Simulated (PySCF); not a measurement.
**Es(73+), Es(74+): ionisation energy in even-tempered 17s13p7d4f3g**

Each state of einsteinium is computed at each level; their differences give the ionisation energy. How far do the methods differ?

The numbers are computed with PySCF 2.14.0 (unrestricted determinants in a Gaussian basis, no spin-orbit coupling in the energies), except any that are marked as measured or tabulated.

## 1. The system

| Item | Value |
| --- | --- |
| Element | einsteinium (Z = 99) |
| Basis | an uncontracted even-tempered set (17 s from 25 bohr⁻², ratio 2.5; 13 p from 32 bohr⁻², ratio 2.5; 7 d from 32 bohr⁻², ratio 2.5; 4 f from 120 bohr⁻², ratio 2.7; 3 g from 190 bohr⁻², ratio 2.7) |
| Hamiltonian | the spin-free X2C one-electron Hamiltonian (Gaussian nucleus) |
| State 1 | Es(73+): [Ar] 3d8, high-spin 3F determinant |
| State 2 | Es(74+): [Ar] 3d7, high-spin 4F determinant |
| Methods | UHF, LDA, PBE, PBE0, r2SCAN, B3LYP, BP86, MP2 |
| Core shells frozen in the correlated runs | outer shells: [Ne] (for Es(73+)) |

The outer shells:

Es73+ [Ar] 3d8
```
[Ar] core
3d [↑↓][↑↓][↑↓][↑ ][↑ ]
```

Es74+ [Ar] 3d7
```
[Ar] core
3d [↑↓][↑↓][↑ ][↑ ][↑ ]
```

The runs were made by one driver on top of PySCF. The scripts below sum up each run's settings (the driver also hands on starting orbitals that pick excited configurations, and frozen orbitals as a list rather than a count), and the logs come from the driver's own runs. The driver starts from symmetry-adapted Hartree-Fock orbitals, holds the occupation by maximum overlap and uses a logarithmic radial grid for functionals, so a plain start would take other cycles.

The integrals over 146 functions and the set-up took 2.5 s of CPU time.

## 2. Es(73+)

#### UHF

input.py reads:

```python
from pyscf import gto, scf, dft, mp, cc
mol = gto.M(atom="Es 0 0 0", charge=73, spin=2, symmetry="D2h",
            basis=gto.etbs([(0, 17, 25, 2.5), (1, 13, 32, 2.5), (2, 7, 32, 2.5), (3, 4, 120, 2.7), (4, 3, 190, 2.7)]),
            nucmod="G")
mf = scf.UHF(mol).sfx2c1e()
mf.irrep_nelec = {'Ag': (5, 3), 'B1g': (1, 1), 'B2g': (1, 1), 'B3g': (1, 1), 'B1u': (2, 2), 'B2u': (2, 2), 'B3u': (2, 2)}
mf.kernel()
```

The program printed:

```text
damping factor = 0
level_shift factor = 0
DIIS = <class 'pyscf.scf.diis.CDIIS'>
diis_start_cycle = 1
diis_space = 10
diis_damp = 0
SCF conv_tol = 1e-09
SCF conv_tol_grad = None
number electrons alpha = 14  beta = 12
cycle= 1 E= -28339.1893970351  delta_E= -0.0109  |g|= 0.0503  |ddm|= 0.00607
cycle= 2 E= -28339.1894034971  delta_E= -6.46e-06  |g|= 0.0013  |ddm|= 0.000169
cycle= 3 E= -28339.1894035018  delta_E= -4.65e-09  |g|= 5.68e-06  |ddm|= 4.86e-06
cycle= 4 E= -28339.1894035018  delta_E= -1.09e-11  |g|= 2.64e-07  |ddm|= 3.39e-08
converged SCF energy = -28339.1894035018  <S^2> = 2.0000562  2S+1 = 3.0000374
```

CPU time 33 s on a shared host, the integrals not counted.

The occupied shells:

```csv
shell,electrons,mean orbital energy (eV),spread (eV),rms radius (bohr)
1s α,1,-144741.6,0,0.0136
1s β,1,-144741.1,0,0.0136
2s α,1,-32287.7,0,0.0549
2s β,1,-32264.9,0,0.0549
2p α,3,-27336.2,0,0.0528
2p β,3,-27310.4,0,0.0528
3s α,1,-11970.9,0,0.137
3s β,1,-11938.1,0,0.137
3p α,3,-10570.8,0,0.142
3p β,3,-10533.0,0,0.142
3d α,5,-9469.9,11.070,0.130
3d β,3,-9449.4,0,0.130
```

⟨S²⟩ = 2.000, ⟨L²⟩ = 12.00.

Spin-orbit constants on these orbitals (cm⁻¹; bare nucleus, screened nucleus, mean field): 3d 978200, 879400, 867700. To first order in LS coupling the lowest level has J = 4 and lies 161 eV below the centre of the term.

Spin-orbit coupling is strong in this species (close to jj coupling), so the high-spin LS determinant is a model state, not a physical level.

#### LDA

input.py differs from the last one in:

```diff
@@ -4,3 +4,3 @@
             nucmod="G")
-mf = scf.UHF(mol).sfx2c1e()
+mf = dft.UKS(mol, xc="LDA,VWN").sfx2c1e()
 mf.irrep_nelec = {'Ag': (5, 3), 'B1g': (1, 1), 'B2g': (1, 1), 'B3g': (1, 1), 'B1u': (2, 2), 'B2u': (2, 2), 'B3u': (2, 2)}
```

The program printed:

```text
damping factor = 0
level_shift factor = 0
DIIS = <class 'pyscf.scf.diis.CDIIS'>
diis_start_cycle = 1
diis_space = 10
diis_damp = 0
SCF conv_tol = 1e-09
SCF conv_tol_grad = None
number electrons alpha = 14  beta = 12
XC functionals = LDA,VWN
    P. A. M. Dirac.,  Math. Proc. Cambridge Philos. Soc. 26, 376 (1930)
    F. Bloch.,  Z. Phys. 57, 545 (1929)
    S. H. Vosko, L. Wilk, and M. Nusair.,  Can. J. Phys. 58, 1200 (1980)
cycle= 1 E= -28324.3657377127  delta_E= -0.0356  |g|= 0.115  |ddm|= 0.0275
cycle= 2 E= -28324.3657491238  delta_E= -1.14e-05  |g|= 0.00863  |ddm|= 0.000516
cycle= 3 E= -28324.3657492802  delta_E= -1.56e-07  |g|= 0.000434  |ddm|= 5.76e-05
cycle= 4 E= -28324.3657492808  delta_E= -5.6e-10  |g|= 3.23e-06  |ddm|= 3.23e-06
converged SCF energy = -28324.3657492808  <S^2> = 2.000007  2S+1 = 3.0000046
```

It used 1.9 s of CPU time after the integrals (shared host).

#### PBE

input.py differs from the last one in:

```diff
@@ -4,3 +4,3 @@
             nucmod="G")
-mf = dft.UKS(mol, xc="LDA,VWN").sfx2c1e()
+mf = dft.UKS(mol, xc="PBE").sfx2c1e()
 mf.irrep_nelec = {'Ag': (5, 3), 'B1g': (1, 1), 'B2g': (1, 1), 'B3g': (1, 1), 'B1u': (2, 2), 'B2u': (2, 2), 'B3u': (2, 2)}
```

The program printed:

```text
damping factor = 0
level_shift factor = 0
DIIS = <class 'pyscf.scf.diis.CDIIS'>
diis_start_cycle = 1
diis_space = 10
diis_damp = 0
SCF conv_tol = 1e-09
SCF conv_tol_grad = None
number electrons alpha = 14  beta = 12
XC functionals = PBE
    J. P. Perdew, K. Burke, and M. Ernzerhof.,  Phys. Rev. Lett. 77, 3865 (1996)
    J. P. Perdew, K. Burke, and M. Ernzerhof.,  Phys. Rev. Lett. 78, 1396 (1997)
    J. P. Perdew, K. Burke, and M. Ernzerhof.,  Phys. Rev. Lett. 77, 3865 (1996)
    J. P. Perdew, K. Burke, and M. Ernzerhof.,  Phys. Rev. Lett. 78, 1396 (1997)
cycle= 1 E= -28344.5263079776  delta_E= -0.0363  |g|= 0.0555  |ddm|= 0.0205
cycle= 2 E= -28344.5263087472  delta_E= -7.7e-07  |g|= 0.000991  |ddm|= 0.000162
cycle= 3 E= -28344.5263087492  delta_E= -1.98e-09  |g|= 8.03e-05  |ddm|= 7.2e-06
cycle= 4 E= -28344.5263087492  delta_E= -1.82e-11  |g|= 3.54e-06  |ddm|= 6.52e-07
converged SCF energy = -28344.5263087492  <S^2> = 2.0000112  2S+1 = 3.0000075
```

It used 2.7 s of CPU time after the integrals (shared host).

#### PBE0

input.py differs from the last one in:

```diff
@@ -4,3 +4,3 @@
             nucmod="G")
-mf = dft.UKS(mol, xc="PBE").sfx2c1e()
+mf = dft.UKS(mol, xc="PBE0").sfx2c1e()
 mf.irrep_nelec = {'Ag': (5, 3), 'B1g': (1, 1), 'B2g': (1, 1), 'B3g': (1, 1), 'B1u': (2, 2), 'B2u': (2, 2), 'B3u': (2, 2)}
```

The program printed:

```text
damping factor = 0
level_shift factor = 0
DIIS = <class 'pyscf.scf.diis.CDIIS'>
diis_start_cycle = 1
diis_space = 10
diis_damp = 0
SCF conv_tol = 1e-09
SCF conv_tol_grad = None
number electrons alpha = 14  beta = 12
XC functionals = PBE0
    C. Adamo and V. Barone.,  J. Chem. Phys. 110, 6158 (1999)
    M. Ernzerhof and G. E. Scuseria.,  J. Chem. Phys. 110, 5029 (1999)
cycle= 1 E= -28343.5527235644  delta_E= -0.0221  |g|= 0.0394  |ddm|= 0.0152
cycle= 2 E= -28343.5527243379  delta_E= -7.73e-07  |g|= 0.000615  |ddm|= 8.69e-05
cycle= 3 E= -28343.5527243384  delta_E= -5.17e-10  |g|= 3.32e-05  |ddm|= 3.72e-06
cycle= 4 E= -28343.5527243384  delta_E= -1.82e-11  |g|= 3.1e-06  |ddm|= 2.83e-07
converged SCF energy = -28343.5527243384  <S^2> = 2.0000188  2S+1 = 3.0000126
```

It used 5.7 s of CPU time after the integrals (shared host).

#### r2SCAN

input.py differs from the last one in:

```diff
@@ -4,3 +4,3 @@
             nucmod="G")
-mf = dft.UKS(mol, xc="PBE0").sfx2c1e()
+mf = dft.UKS(mol, xc="R2SCAN").sfx2c1e()
 mf.irrep_nelec = {'Ag': (5, 3), 'B1g': (1, 1), 'B2g': (1, 1), 'B3g': (1, 1), 'B1u': (2, 2), 'B2u': (2, 2), 'B3u': (2, 2)}
```

The program printed:

```text
damping factor = 0
level_shift factor = 0
DIIS = <class 'pyscf.scf.diis.CDIIS'>
diis_start_cycle = 1
diis_space = 10
diis_damp = 0
SCF conv_tol = 1e-09
SCF conv_tol_grad = None
number electrons alpha = 14  beta = 12
XC functionals = R2SCAN
    J. W. Furness, A. D. Kaplan, J. Ning, J. P. Perdew, and J. Sun.,  J. Phys. Chem. Lett. 11, 8208-8215 (2020)
    J. W. Furness, A. D. Kaplan, J. Ning, J. P. Perdew, and J. Sun.,  J. Phys. Chem. Lett. 11, 9248-9248 (2020)
    J. W. Furness, A. D. Kaplan, J. Ning, J. P. Perdew, and J. Sun.,  J. Phys. Chem. Lett. 11, 8208-8215 (2020)
    J. W. Furness, A. D. Kaplan, J. Ning, J. P. Perdew, and J. Sun.,  J. Phys. Chem. Lett. 11, 9248-9248 (2020)
cycle= 1 E= -28343.9829054854  delta_E= -0.0213  |g|= 0.0505  |ddm|= 0.0119
cycle= 2 E= -28343.982906566  delta_E= -1.08e-06  |g|= 0.00101  |ddm|= 9.79e-05
cycle= 3 E= -28343.9829065665  delta_E= -5.6e-10  |g|= 4.02e-05  |ddm|= 2.48e-06
cycle= 4 E= -28343.9829065665  delta_E= 1.09e-11  |g|= 2.41e-06  |ddm|= 2.27e-07
converged SCF energy = -28343.9829065665  <S^2> = 2.0000268  2S+1 = 3.0000178
```

CPU time 5.3 s on a shared host, the integrals not counted.

#### B3LYP

input.py differs from the last one in:

```diff
@@ -4,3 +4,3 @@
             nucmod="G")
-mf = dft.UKS(mol, xc="R2SCAN").sfx2c1e()
+mf = dft.UKS(mol, xc="B3LYP").sfx2c1e()
 mf.irrep_nelec = {'Ag': (5, 3), 'B1g': (1, 1), 'B2g': (1, 1), 'B3g': (1, 1), 'B1u': (2, 2), 'B2u': (2, 2), 'B3u': (2, 2)}
```

The program printed:

```text
damping factor = 0
level_shift factor = 0
DIIS = <class 'pyscf.scf.diis.CDIIS'>
diis_start_cycle = 1
diis_space = 10
diis_damp = 0
SCF conv_tol = 1e-09
SCF conv_tol_grad = None
number electrons alpha = 14  beta = 12
XC functionals = B3LYP
    P. J. Stephens, F. J. Devlin, C. F. Chabalowski, and M. J. Frisch.,  J. Phys. Chem. 98, 11623 (1994)
cycle= 1 E= -28343.8354332564  delta_E= -0.0245  |g|= 0.0377  |ddm|= 0.017
cycle= 2 E= -28343.8354339357  delta_E= -6.79e-07  |g|= 0.00101  |ddm|= 0.000118
cycle= 3 E= -28343.8354339368  delta_E= -1.02e-09  |g|= 6.02e-05  |ddm|= 4.12e-06
cycle= 4 E= -28343.8354339368  delta_E= 7.28e-12  |g|= 2.69e-06  |ddm|= 4.1e-07
converged SCF energy = -28343.8354339368  <S^2> = 2.0000163  2S+1 = 3.0000109
```

CPU time 4.8 s on a shared host, the integrals not counted.

#### BP86

input.py differs from the last one in:

```diff
@@ -4,3 +4,3 @@
             nucmod="G")
-mf = dft.UKS(mol, xc="B3LYP").sfx2c1e()
+mf = dft.UKS(mol, xc="B88,P86").sfx2c1e()
 mf.irrep_nelec = {'Ag': (5, 3), 'B1g': (1, 1), 'B2g': (1, 1), 'B3g': (1, 1), 'B1u': (2, 2), 'B2u': (2, 2), 'B3u': (2, 2)}
```

The program printed:

```text
damping factor = 0
level_shift factor = 0
DIIS = <class 'pyscf.scf.diis.CDIIS'>
diis_start_cycle = 1
diis_space = 10
diis_damp = 0
SCF conv_tol = 1e-09
SCF conv_tol_grad = None
number electrons alpha = 14  beta = 12
XC functionals = B88,P86
    A. D. Becke.,  Phys. Rev. A 38, 3098 (1988)
    J. P. Perdew.,  Phys. Rev. B 33, 8822 (1986)
cycle= 1 E= -28347.3011069923  delta_E= -0.0366  |g|= 0.0664  |ddm|= 0.0186
cycle= 2 E= -28347.3011084042  delta_E= -1.41e-06  |g|= 0.00263  |ddm|= 0.000183
cycle= 3 E= -28347.3011084141  delta_E= -9.84e-09  |g|= 0.000175  |ddm|= 1.43e-05
cycle= 4 E= -28347.3011084141  delta_E= -8e-11  |g|= 3.48e-06  |ddm|= 1.25e-06
converged SCF energy = -28347.3011084141  <S^2> = 2.0000111  2S+1 = 3.0000074
```

CPU time 2.1 s on a shared host, the integrals not counted.

#### MP2 (outer shells)

input.py differs from the last one in:

```diff
@@ -4,4 +4,5 @@
             nucmod="G")
-mf = dft.UKS(mol, xc="B88,P86").sfx2c1e()
+mf = scf.UHF(mol).sfx2c1e()
 mf.irrep_nelec = {'Ag': (5, 3), 'B1g': (1, 1), 'B2g': (1, 1), 'B3g': (1, 1), 'B1u': (2, 2), 'B2u': (2, 2), 'B3u': (2, 2)}
 mf.kernel()
+mp.UMP2(mf, frozen=5).kernel()
```

The driver printed no log here.

CPU time 3.6 s on a shared host, the integrals not counted.

With 16 electrons correlated, the MP2 correlation energy is -0.67805 hartree (-0.21944 same spin, -0.45861 opposite spin); the SCS form gives -0.62348. Largest pairs of shells: 3d-3d -0.2580, 3p-3d -0.2472, 3p-3p -0.0745, 3s-3d -0.0517, 3s-3p -0.0407.

Radial density 4πr²ρ of Es(73+) at UHF, without picture-change correction:

```csv
r (bohr),density,spin density
0.000283,14.9,0.000
0.000475,26.4,0.000
0.000799,44.9,-0.001
0.00134,72.7,-0.001
0.00226,109,-0.002
0.00380,145,-0.002
0.00640,159,-0.001
0.0108,137,0.010
0.0181,128,0.134
0.0304,181,1.200
0.0512,161,6.634
0.0861,134,16.926
0.145,114,12.042
0.244,9.78,1.009
0.410,0.0388,0.005
```

[end of part 1 of 2]
